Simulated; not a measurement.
# ScB (triplet): the correlation ladder at distance Sc1–B2 = 2.306 Å, def2-SVP

Aim: climb from Hartree-Fock through coupled cluster and multireference methods for ScB (triplet) at one geometry and basis, and see what each rung misses.

Computed with an electronic-structure code, Gaussian basis. Level: def2-SVP, core rule «outside noble gas», up to 10 orbitals frozen.

To be run: UHF; CCSD(T) on ROHF; CCSD(T) on UHF; CISD; CCSDT(Q) on ROHF; CCSDT(Q) on UHF; CASSCF and MRCISD+Q, 4 electrons in 4 orbitals; CASSCF and NEVPT2, 4 electrons in 4 orbitals; Full CI.

46 further runs of the same task are left out: 22 for a known fault of the program, 13 that didn't finish, 11 set aside as unsound or not needed.

## 1. The system

The geometry derives from a PBE0/def2-TZVP stationary point (not a proven minimum). One bond is set to the value named and the two fragments are kept rigid.

2 atoms, charge 0, spin multiplicity 3.

Atoms are counted from 1 here; the program's logs count them from 0.

Bond lengths: Sc1–B2 2.306 Å.

In the tables R marks a restricted open-shell determinant and U an unrestricted one; 'pair' is the active space of 4 electrons in 4 orbitals; energies count from the table's Hartree-Fock row.

## 2. UHF

File in.yaml:

```yaml
crystal:
  periodic: [false, false, false]
  atoms:
    - {symbol: Sc, position_ang: [0.000000, 0.000000, 0.000000]}
    - {symbol: B, position_ang: [0.000000, 0.000000, 2.306000]}
basis:
  gaussian: {orbitals: def2-SVP}
magnetization: {spin_polarized: true, initial_magnetization: 2}
hamiltonian: {xc: hf}
output: {orbitals: {seedname: orbitals}}
```

Launch:

```bash
$ dft run in.yaml --threads 1 --pin off --events-out ev --progress --plain --max-ram 2393MiB
```

Log, cut to the lines that bear on the results:

```text
Functional definition: HF
  name "HF"
  cite "Fock, Z. Phys. 61, 126 (1930) doi:10.1007/BF01340294"
  parent pbe
[...]
492 factors; integrals over basis functions are off by at most 1.1e-3 eV
[...]
mean field -21337.98921895 eV, -784.1566403879 hartree, gradient 5.6e-6 eV, S^2 2.930631; 20 other end points of the search recorded, 0 dependent functions left out
reference -21337.98921895 eV, -784.1566403879 hartree; 14, 12 occupied and 31, 33 virtual orbitals, 492 factors
Total energy: -21337.98921895 eV, -784.1566403879 hartree
```

It took 12 s on 1 thread of Arm Neoverse N1, shared host.

From the report: ⟨S²⟩ of the determinant 2.931 (pure triplet: 2.00). The determinant is far from a pure spin state, so its energy mixes those of several spin states (harmless only where they are near-degenerate, as at dissociation).

## 3. CCSD(T) on ROHF

File in.yaml:

```yaml
crystal:
  periodic: [false, false, false]
  atoms:
    - {symbol: Sc, position_ang: [0.000000, 0.000000, 0.000000]}
    - {symbol: B, position_ang: [0.000000, 0.000000, 2.306000]}
basis:
  gaussian: {orbitals: def2-SVP}
magnetization: {spin_polarized: false, initial_magnetization: 2}
correlation: {method: ccsd_t, electrons: outside_noble_gas}
```

The command is unchanged.

Log, cut to the lines that bear on the results:

```text
Functional definition: HF
  name "HF"
  cite "Fock, Z. Phys. 61, 126 (1930) doi:10.1007/BF01340294"
  parent pbe
[...]
492 factors; integrals over basis functions are off by at most 1.1e-3 eV
[...]
mean field -21337.16090033 eV, -784.1262002400 hartree, gradient 2.4e-6 eV, S^2 2.000000; 51 other end points of the search recorded, 0 dependent functions left out
[...]
determinant -21337.16090033 eV, -784.1262002400 hartree, with singles and doubles -21340.35067932 eV, -784.2434224557 hartree
determinant -21336.72147919 eV, -784.1100518110 hartree, with singles and doubles -21340.35790174 eV, -784.2436878749 hartree
determinant -21336.71895718 eV, -784.1099591289 hartree, with singles and doubles -21340.38462708 eV, -784.2446700130 hartree
determinant -21336.71765101 eV, -784.1099111279 hartree, with singles and doubles -21340.37297497 eV, -784.2442418058 hartree
[...]
determinant -21336.28229701 eV, -784.0939121636 hartree, with singles and doubles -21340.61569844 eV, -784.2531617288 hartree
determinant -21336.07386853 eV, -784.0862525583 hartree, with singles and doubles -21339.90416829 eV, -784.2270134782 hartree
determinant -21335.84977464 eV, -784.0780172598 hartree, with singles and doubles -21339.99923638 eV, -784.2305071658 hartree
[...]
unrestricted determinant -21337.98921895 eV, -784.1566403879 hartree, S^2 2.9306
10 core orbitals not correlated: weight in the atoms' cores, before any rotation towards them, 0.999 or more for the frozen orbitals, at most 0.000 for the correlated occupied ones
reference -21336.28229701 eV, -784.0939121636 hartree; 4, 2 occupied and 31, 33 virtual orbitals, 492 factors
second order -2.99048597 eV of doubles, -0.04800768 eV of singles
cycle   1  -4.33340267 eV  change   -1.2e-6 eV  update   2.5e-6
perturbative correction -0.41451717 eV, -0.0152332251 hartree
Total energy: -21341.03021685 eV, -784.2683949995 hartree
```

It took 78 s on 1 thread of Arm Neoverse N1, shared host.

From the report: correlation -4.7479 eV; T1 0.301; largest double amplitude 0.19.

## 4. CCSD(T) on UHF

in.yaml, as its differences from that of step 3:

```diff
@@ -7,3 +7,3 @@
   gaussian: {orbitals: def2-SVP}
-magnetization: {spin_polarized: false, initial_magnetization: 2}
+magnetization: {spin_polarized: true, initial_magnetization: 2}
 correlation: {method: ccsd_t, electrons: outside_noble_gas}
```

The command is unchanged.

Log, cut to the lines that bear on the results:

```text
Functional definition: HF
  name "HF"
  cite "Fock, Z. Phys. 61, 126 (1930) doi:10.1007/BF01340294"
  parent pbe
[...]
492 factors; integrals over basis functions are off by at most 1.1e-3 eV
[...]
mean field -21337.98921895 eV, -784.1566403879 hartree, gradient 1.9e-6 eV, S^2 2.930631; 69 other end points of the search recorded, 0 dependent functions left out
determinant -21337.98921895 eV, -784.1566403879 hartree, with singles and doubles -21340.65669054 eV, -784.2546681607 hartree
determinant -21337.92821102 eV, -784.1543983879 hartree, with singles and doubles -21340.18247663 eV, -784.2372411208 hartree
determinant -21337.92313744 eV, -784.1542119372 hartree, with singles and doubles -21340.15057875 eV, -784.2360688955 hartree
determinant -21337.81552997 eV, -784.1502574356 hartree, with singles and doubles -21340.05121513 eV, -784.2324173497 hartree
[...]
determinant -21337.19984756 eV, -784.1276315243 hartree, with singles and doubles -21340.40567530 eV, -784.2454435209 hartree
determinant -21337.14733871 eV, -784.1257018596 hartree, with singles and doubles -21340.40971770 eV, -784.2455920763 hartree
determinant -21337.01547525 eV, -784.1208559668 hartree, with singles and doubles -21340.55510939 eV, -784.2509351223 hartree
10 core orbitals not correlated: weight in the atoms' cores, before any rotation towards them, 0.999 or more for the frozen orbitals, at most 0.000 for the correlated occupied ones
reference -21337.98921895 eV, -784.1566403879 hartree; 4, 2 occupied and 31, 33 virtual orbitals, 492 factors
second order -1.68761012 eV of doubles, -0.00000000 eV of singles
cycle   1  -2.72991996 eV  change    6.6e-7 eV  update   5.1e-6
[...]
cycle   3  -2.72991439 eV  change    2.1e-6 eV  update   3.0e-6
perturbative correction -0.20045345 eV, -0.0073665286 hartree
Total energy: -21340.91958680 eV, -784.2643294200 hartree
```

Run time: 77 s. Hardware: 1 thread of Arm Neoverse N1, shared host.

From the report: ⟨S²⟩ of the determinant 2.931 (pure triplet: 2.00); correlation -2.9304 eV; T1 0.117; largest double amplitude 0.19. The determinant is far from a pure spin state, so its energy mixes those of several spin states (harmless only where they are near-degenerate, as at dissociation).

## 5. CISD

File in.yaml:

```yaml
crystal:
  periodic: [false, false, false]
  atoms:
    - {symbol: Sc, position_ang: [0.000000, 0.000000, 0.000000]}
    - {symbol: B, position_ang: [0.000000, 0.000000, 2.306000]}
basis:
  gaussian: {orbitals: def2-SVP}
magnetization: {spin_polarized: false, initial_magnetization: 2}
correlation: {active_space: {ras: {orbitals: [2, 2, 31], electrons: 6, max_holes: 2, max_particles: 2}, fixed_orbitals: true}}
```

The command is unchanged.

Log, cut to the lines that bear on the results:

```text
Functional definition: HF
  name "HF"
  cite "Fock, Z. Phys. 61, 126 (1930) doi:10.1007/BF01340294"
  parent pbe
[...]
492 factors; integrals over basis functions are off by at most 1.1e-3 eV
[...]
mean field -21337.16090033 eV, -784.1262002400 hartree, gradient 7.7e-6 eV, S^2 2.000000; 30 other end points of the search recorded, 0 dependent functions left out
reference -21337.16090033 eV, -784.1262002400 hartree; 14, 12 occupied and 31, 33 virtual orbitals, 492 factors
state -21340.15423685 eV, -784.2362033283 hartree
Total energy: -21340.15423685 eV, -784.2362033283 hartree
```

Run time: 13 s. Hardware: 1 thread of Arm Neoverse N1, shared host.

From the report: 10,136 determinants.

## 6. CCSDT(Q) on ROHF

in.yaml, as its differences from that of step 5:

```diff
@@ -8,2 +8,2 @@
 magnetization: {spin_polarized: false, initial_magnetization: 2}
-correlation: {active_space: {ras: {orbitals: [2, 2, 31], electrons: 6, max_holes: 2, max_particles: 2}, fixed_orbitals: true}}
+correlation: {method: ccsdt_q, electrons: outside_noble_gas}
```

Launched as before.

Log, cut to the lines that bear on the results:

```text
Functional definition: HF
  name "HF"
  cite "Fock, Z. Phys. 61, 126 (1930) doi:10.1007/BF01340294"
  parent pbe
[...]
848 factors; integrals over basis functions are off by at most 1.4e-7 eV
[...]
mean field -21337.16092018 eV, -784.1262009697 hartree, gradient 2.2e-6 eV, S^2 2.000000; 56 other end points of the search recorded, 0 dependent functions left out
[...]
determinant -21337.16092018 eV, -784.1262009697 hartree, with singles and doubles -21340.35073585 eV, -784.2434245331 hartree
determinant -21336.72149812 eV, -784.1100525065 hartree, with singles and doubles -21340.35795809 eV, -784.2436899456 hartree
determinant -21336.71897661 eV, -784.1099598427 hartree, with singles and doubles -21340.38468463 eV, -784.2446721281 hartree
determinant -21336.71766984 eV, -784.1099118200 hartree, with singles and doubles -21340.37303282 eV, -784.2442439319 hartree
[...]
determinant -21336.07389014 eV, -784.0862533522 hartree, with singles and doubles -21339.90420622 eV, -784.2270148719 hartree
determinant -21335.84980481 eV, -784.0780183683 hartree, with singles and doubles -21339.99927691 eV, -784.2305086552 hartree
unrestricted determinant -21337.98924569 eV, -784.1566413706 hartree, S^2 2.9306
10 core orbitals not correlated: weight in the atoms' cores, before any rotation towards them, 0.999 or more for the frozen orbitals, at most 0.000 for the correlated occupied ones
reference -21336.28232799 eV, -784.0939133020 hartree; 4, 2 occupied and 31, 33 virtual orbitals, 848 factors
second order -2.99055158 eV of doubles, -0.04800729 eV of singles
cycle   1  -3.44679726 eV  change   -4.1e-1 eV  update   1.8e-1
[...]
cycle  10  -4.72502520 eV  change   -7.7e-8 eV  update   1.4e-7
perturbative correction -0.08725731 eV, -0.0032066472 hartree
WARN: the results are in doubt because among natural orbitals the method converges to other amplitudes
Total energy: -21341.09461051 eV, -784.2707614226 hartree
In doubt: among natural orbitals the method converges to other amplitudes
```

It took 2.5 min on 1 thread of Arm Neoverse N1, shared host.

From the report: correlation -4.8123 eV; T1 0.284; largest double amplitude 0.24. Mind the lines of doubt at the end of the log.

(Continued in part 2 of 2.)
